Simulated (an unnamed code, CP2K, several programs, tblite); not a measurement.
Energy against volume for TaCu3Se3S (R3m) from a database structure, at fixed shape and fractional coordinates, computed by several methods (PBE and r2SCAN, where shown, with plane waves in the unnamed code); the cell shown is that of r2SCAN. With free coordinates or axes held, a curve is too stiff, and on another method's shape its minimum isn't the method's own volume. The symmetry is R3m (No. 160, trigonal); conventional cell a = 7.889 Å, c = 9.896 Å, 22.22 Å³ an atom. Around Ta lie 1 S at 2.31 Å and 3 Se at 2.44 Å; around Cu lie 1 S at 2.32 Å and 3 Se at 2.46–2.47 Å; around Se lie 1 Ta at 2.44 Å and 3 Cu at 2.46–2.47 Å; around S lie 1 Ta at 2.31 Å and 3 Cu at 2.32 Å. (Simulation; spin polarisation is off.) Energies count from each curve's lowest point; fits are third-order Birch-Murnaghan.

```cif
data_structure
_symmetry_space_group_name_H-M 'R3m:H'
_symmetry_Int_Tables_number 160
_cell_length_a 7.8888
_cell_length_b 7.8888
_cell_length_c 9.8959
_cell_angle_alpha 90.000
_cell_angle_beta 90.000
_cell_angle_gamma 120.000
_cell_volume 533.34
loop_
_atom_site_label
_atom_site_type_symbol
_atom_site_symmetry_multiplicity
_atom_site_Wyckoff_symbol
_atom_site_fract_x
_atom_site_fract_y
_atom_site_fract_z
_atom_site_occupancy
Ta1 Ta 3 a 0.33333 0.66667 0.66598 1
Cu1 Cu 9 b 0.66078 0.83039 0.83626 1
Se1 Se 9 b 0.49768 0.99536 0.25303 1
S1 S 3 a 0.33333 0.66667 0.89946 1
```

PBE/DZVP (CP2K), on the shape of the cell shown:
```
V (Å³/atom)  E (meV/atom)
     19.556        160.90
     20.889         50.21
     22.223          2.26
     23.556          0.00
     24.889         30.18
```
V₀ = 22.96 Å³ an atom and B₀ = 78 GPa.

PBE, on the shape of its own relaxed cell:
```tsv
V (Å³/atom)	E (meV/atom)
21.578	22.34
22.266	5.26
22.955	0.00
23.644	4.73
24.332	17.92
```
V₀ = 22.95 Å³ an atom and B₀ = 77 GPa.

PBE/SZV (CP2K), on the shape of the cell shown:

| V (Å³/atom) | E (meV/atom) |
| --- | --- |
| 19.556 | 289.36 |
| 20.889 | 126.30 |
| 22.223 | 36.22 |
| 23.556 | 0.00 |
| 24.889 | 2.79 |

V₀ = 24.09 Å³ an atom and B₀ = 75 GPa.

Task: r2SCAN, on the shape of its own relaxed cell, gives
```csv
V (Å³/atom),E (meV/atom)
20.889,23.86
21.556,5.62
22.223,0.00
22.889,5.09
23.556,19.27
```
What equilibrium volume and bulk modulus follow?

Result: V₀ = 22.22 Å³ an atom and B₀ = 86 GPa.

GFN1-xTB (tblite), on the shape of the cell shown, as a cluster of 96 atoms at the zone centre:
```
V (Å³/atom)  E (meV/atom)
     19.556        115.70
     20.889         29.93
     22.223          0.00
     23.556          8.64
     24.889         44.46
```
V₀ = 22.52 Å³ an atom and B₀ = 72 GPa.

Wall times, where recorded: PBE single point in the unnamed code (5 runs, 8 atoms), 3.9 to 4.5 s each on 2 threads; r2SCAN single point in the unnamed code (5 runs, 8 atoms), 10 to 11 s each on 2 threads. They ran on Intel Xeon 6975P-C (Granite Rapids). The hosts were shared, so the times are rough. The unnamed code was a development build.
